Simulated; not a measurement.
**SbAs: energies, forces and stress near the listed structure**

How do energy, forces, pressure and gap of SbAs change under further strains and shifts, swapped elements? Each case is one self-consistent run.

Method: DFT PBE, scalar-relativistic, plane waves, PAW.

2 further runs of the same task are left out: 1 that didn't finish, 1 set aside as unsound or not needed.

## 1. The structure to begin with

Symmetry: R-3m, No. 166, trigonal system. The conventional cell has a = 4.025 Å, b = 4.025 Å, c = 10.837 Å, α = 90.00°, β = 90.00°, γ = 120.00°. Sb (site symmetry -3m) is surrounded by 6 As at 2.94 Å. As (site symmetry -3m) is surrounded by 6 Sb at 2.94 Å.

Structure file:

```
Sb As
1.0
     2.01275    1.16206    3.61233
    -2.01275    1.16206    3.61233
     0.00000   -2.32412    3.61233
Sb As
1 1
Cartesian
  0.0000 0.0000 5.4185
  0.0000 0.0000 0.0000
```

The structure comes from the Crystallography Open Database.

## 2. One element swapped, cell strained: As → Bi, first probe

What differs from the listed cell: Bi takes all sites of As, and lengths are scaled by 1.067 as a first guess of the size; strain xx, yy, zz, yz, xz, xy = -1.6, -1.6, -3.1, +0.0, +0.0, +0.0 %.

input.yaml reads:

```yaml
crystal:
  lattice:
    - [2.1140305704, 1.2205361189, 3.7362634978]
    - [-2.1140305704, 1.2205361189, 3.7362634978]
    - [0.0, -2.4410722378, 3.7362634978]
  atoms:
    - { symbol: Sb, position: [0.5, 0.5, 0.5] }
    - { symbol: Bi, position: [0.0, 0.0, 0.0] }
basis:
  ecutwfc: 420
kpoints:
  mp_grid: { grid: [6, 6, 6] }
hamiltonian:
  xc: pbe
scf:
  occupations: { method: gaussian, width: 0.1 }
output:
  forces: true
  stress: true
  eigenvalues: true
```

On the command line:

```bash
$ dft run input.yaml --threads 1 --pin off --max-ram 1331MiB --backend cpu --events-out ev --progress --plain --runs-dir out
```

What it wrote, cut to the lines that bear on the results:

```text
[...]
SCF converged after 6 iterations
Free energy (F): -18880.756918 eV
[...]
E sigma→0 (E₀):  -18880.755705 eV
Entropy (-TS):   -0.002427 eV (-1.213 meV/atom)
Fermi energy:    11.734083 eV
[...]
--- Forces (eV/Å), atoms counted from 1 ---
  atom   1  Sb    -0.00000000     0.00000000     0.00000000
  atom   2  Bi     0.00000000     0.00000000    -0.00000000
[...]
--- Stress (GPa, compression-positive) ---
        8.609236       0.000000       0.000000
       -0.000000       8.609236      -0.000000
        0.000000      -0.000000       7.234273
  P = ⅓ Tr σ = 8.1509 GPa (81.509 kbar)
--- Band table (eV; the first three rows and the last of 32) ---
  k-point 0: bands = ["-17.2994", "-17.2994", "-17.2928", "-17.2685", "-17.2685", "-11.3409", "-11.3396", "-11.3396", "-11.3288", "-11.3288", "-1.9144", "6.2152", "9.3522", "10.3646", "10.3646", "15.0932", "15.0932", "15.4239", "16.1973"]
[...]
```

Wall time 1.2 s (1 thread of an x86-64 CPU, shared host); peak memory 0.4 GiB.

## 3. One element swapped, cell strained: As → Bi

input.yaml, as its differences from that of step 2:

```diff
@@ -11,3 +11,3 @@
 kpoints:
-  mp_grid: { grid: [6, 6, 6] }
+  mp_grid: { grid: [12, 12, 12] }
 hamiltonian:
```

On the command line:

```bash
$ dft run input.yaml --threads 1 --pin off --max-ram 1331MiB --backend cpu --events-out ev --progress --plain --runs-dir out
```

What it wrote, cut to the lines that bear on the results:

```text
Warning: RAYON_NUM_THREADS=1 ignored (pool sized by the plan → 1); use --threads N
[...]
Pseudopotentials: kind: paw
Pseudopotential: Sb, paw, valence charge 15, recommended cutoff 420 eV (normal), Sb.paw
Pseudopotential: Bi, paw, valence charge 15, recommended cutoff 420 eV (normal), Bi.paw
Functional definition: PBE
[...]
Crystal: 2 atoms, lattice volume = 57.843 Å³
Basis set: ecut = 420 eV, 1141 PW (Γ), exchange–correlation on 60×60×60 points (8 copies of the dense FFT grid, shifted against one another)
Bands: 19, of which v1, the nominal top of the filled ones, is band 15 counted from 1 (14 counted from 0)
Symmetry: 12 space group operations
Space group: R-3m (ITA 166), of the structure as read, at distance tolerance 3.9e-5 Å
k-points: 189 of 1728
[...]
SCF iter   1: F=—  HF=-18880.777397 eV  |F-HF|=—  |Δ(HF+E_count)|=         —  Δρ=1.16e-3  dr2=1.39e-3  ethr=1.77e-3  ⟨swp⟩=5.8  Hψ=17989  notcnv=0
[...]
SCF iter   6: F=-18880.775768 eV  HF=-18880.775769 eV  |F-HF|=5.44e-8  |Δ(HF+E_count)|=   3.71e-8  Δρ=1.11e-5  dr2=6.63e-8  ethr=3.33e-10  ⟨swp⟩=6.1  Hψ=16352  notcnv=0
[...]
SCF converged after 6 iterations
Free energy (F): -18880.775768 eV
[...]
E sigma→0 (E₀):  -18880.773424 eV
Entropy (-TS):   -0.004689 eV (-2.344 meV/atom)
Fermi energy:    11.662772 eV
[...]
--- Forces (eV/Å), atoms counted from 1 ---
  atom   1  Sb     0.00000000    -0.00000000     0.00000000
  atom   2  Bi     0.00000000     0.00000000     0.00000000
[...]
--- Stress (GPa, compression-positive) ---
        8.465554       0.000000       0.000000
        0.000000       8.465554      -0.000000
        0.000000      -0.000000       7.277599
  P = ⅓ Tr σ = 8.0696 GPa (80.696 kbar)
--- Band table (eV; the first three rows and the last of 189) ---
  k-point 0: bands = ["-17.3017", "-17.3017", "-17.2924", "-17.2765", "-17.2765", "-11.3342", "-11.3342", "-11.3327", "-11.3247", "-11.3247", "-1.9127", "6.2154", "9.3545", "10.3640", "10.3640", "15.0924", "15.0924", "15.4275", "16.1992"]
[...]
```

Wall time 5.4 s (1 thread of an x86-64 CPU, shared host); peak memory 0.51 GiB.

## 4. Changed: mp_grid.grid [8, 8, 8]

input.yaml, as its differences from that of step 3:

```diff
@@ -11,3 +11,3 @@
 kpoints:
-  mp_grid: { grid: [12, 12, 12] }
+  mp_grid: { grid: [8, 8, 8] }
 hamiltonian:
@@ -18,3 +18,3 @@
   forces: true
+  eigenvalues: true
   stress: true
-  eigenvalues: true
```

On the command line:

```bash
$ dft run input.yaml --threads 1 --pin off --max-ram 1331MiB --backend cpu --events-out ev --progress --plain --runs-dir out
```

What it wrote, cut to the lines that bear on the results:

```text
Warning: RAYON_NUM_THREADS=1 ignored (pool sized by the plan → 1); use --threads N
[...]
[... 4 set-up lines as earlier in the session ...]
[...]
Crystal: 2 atoms, lattice volume = 57.843 Å³
Basis set: ecut = 420 eV, 1141 PW (Γ), exchange–correlation on 60×60×60 points (8 copies of the dense FFT grid, shifted against one another)
Bands: 19, of which v1, the nominal top of the filled ones, is band 15 counted from 1 (14 counted from 0)
[... 2 set-up lines as earlier in the session ...]
k-points: 65 of 512
[...]
SCF iter   1: F=—  HF=-18880.770862 eV  |F-HF|=—  |Δ(HF+E_count)|=         —  Δρ=1.36e-3  dr2=2.04e-3  ethr=1.77e-3  ⟨swp⟩=5.8  Hψ=6180  notcnv=0
[...]
SCF iter   7: F=-18880.769095 eV  HF=-18880.769095 eV  |F-HF|=2.18e-8  |Δ(HF+E_count)|=   8.05e-8  Δρ=7.70e-6  dr2=2.17e-8  ethr=3.33e-10  ⟨swp⟩=5.1  Hψ=4815  notcnv=0
[...]
SCF converged after 7 iterations
Free energy (F): -18880.769095 eV
[...]
E sigma→0 (E₀):  -18880.766615 eV
Entropy (-TS):   -0.004960 eV (-2.480 meV/atom)
Fermi energy:    11.663832 eV
[...]
--- Forces (eV/Å), atoms counted from 1 ---
  atom   1  Sb    -0.00000000     0.00000000     0.00000000
  atom   2  Bi     0.00000000     0.00000000     0.00000000
[...]
--- Stress (GPa, compression-positive) ---
        8.467676      -0.000000      -0.000000
        0.000000       8.467676      -0.000000
       -0.000000      -0.000000       7.188035
  P = ⅓ Tr σ = 8.0411 GPa (80.411 kbar)
--- Band table (eV; the first three rows and the last of 65) ---
  k-point 0: bands = ["-17.3009", "-17.3009", "-17.2925", "-17.2739", "-17.2739", "-11.3401", "-11.3401", "-11.3357", "-11.3303", "-11.3303", "-1.9142", "6.2147", "9.3536", "10.3636", "10.3636", "15.0913", "15.0913", "15.4270", "16.1985"]
[...]
```

Run time: 2.8 s. Hardware: 1 thread of an x86-64 CPU, shared host; peak memory 0.41 GiB.

| run | ending | energy change | pressure (GPa) | gap (eV) | force (eV/Å) | cycles | time |
| --- | --- | --- | --- | --- | --- | --- | --- |
| step 3 | converged | 0 | 8.1 | 0.00 | 0.00 | 6 | 5.4 s |
| variant | converged | +3.3 meV/atom | 8.0 | 0.00 | 0.00 | 7 | 2.8 s |

Changing the k-point mesh moves the energy by +3.3 meV/atom. The energy is not variational in the mesh, so the sign tells nothing. Cost: 7 SCF cycles against 6, 2.8 s against 5.4 s. These settings are too coarse to quote as the system's properties.

## 5. One element swapped, cell strained: As → Bi, first probe

The change: Bi takes all sites of As, and lengths are scaled by 1.067 as a first guess of the size; strain xx, yy, zz, yz, xz, xy = -0.8, -0.8, -0.8, +0.0, +0.0, +0.0 %.

input.yaml reads:

```yaml
crystal:
  lattice:
    - [2.1322927557, 1.2310797965, 3.8268783758]
    - [-2.1322927557, 1.2310797965, 3.8268783758]
    - [0.0, -2.462159593, 3.8268783758]
  atoms:
    - { symbol: Sb, position: [0.5, 0.5, 0.5] }
    - { symbol: Bi, position: [0.0, 0.0, 0.0] }
basis:
  ecutwfc: 420
kpoints:
  mp_grid: { grid: [6, 6, 6] }
hamiltonian:
  xc: pbe
scf:
  occupations: { method: gaussian, width: 0.1 }
output:
  forces: true
  stress: true
  eigenvalues: true
```

On the command line:

```bash
$ dft run input.yaml --threads 1 --pin off --max-ram 1331MiB --backend cpu --events-out ev --progress --plain --runs-dir out
```

What it wrote, cut to the lines that bear on the results:

```text
[...]
SCF converged after 7 iterations
Free energy (F): -18880.847618 eV
[...]
E sigma→0 (E₀):  -18880.845520 eV
Entropy (-TS):   -0.004197 eV (-2.098 meV/atom)
Fermi energy:    11.058946 eV
[...]
--- Forces (eV/Å), atoms counted from 1 ---
  atom   1  Sb    -0.00000000     0.00000000    -0.00000000
  atom   2  Bi    -0.00000000     0.00000000     0.00000000
[...]
--- Stress (GPa, compression-positive) ---
        5.586434      -0.000000      -0.000000
       -0.000000       5.586434      -0.000000
        0.000000       0.000000       3.370698
  P = ⅓ Tr σ = 4.8479 GPa (48.479 kbar)
--- Band table (eV; the first three rows and the last of 32) ---
  k-point 0: bands = ["-17.9209", "-17.9209", "-17.9172", "-17.8936", "-17.8936", "-11.9807", "-11.9782", "-11.9782", "-11.9690", "-11.9690", "-2.2739", "5.2878", "8.6627", "9.8224", "9.8224", "14.2985", "14.2985", "14.6981", "15.4845"]
[...]
```

Run time: 1.6 s. Hardware: 1 thread of an x86-64 CPU, shared host; peak memory 0.41 GiB.

(Part 1 of 2 ends here.)
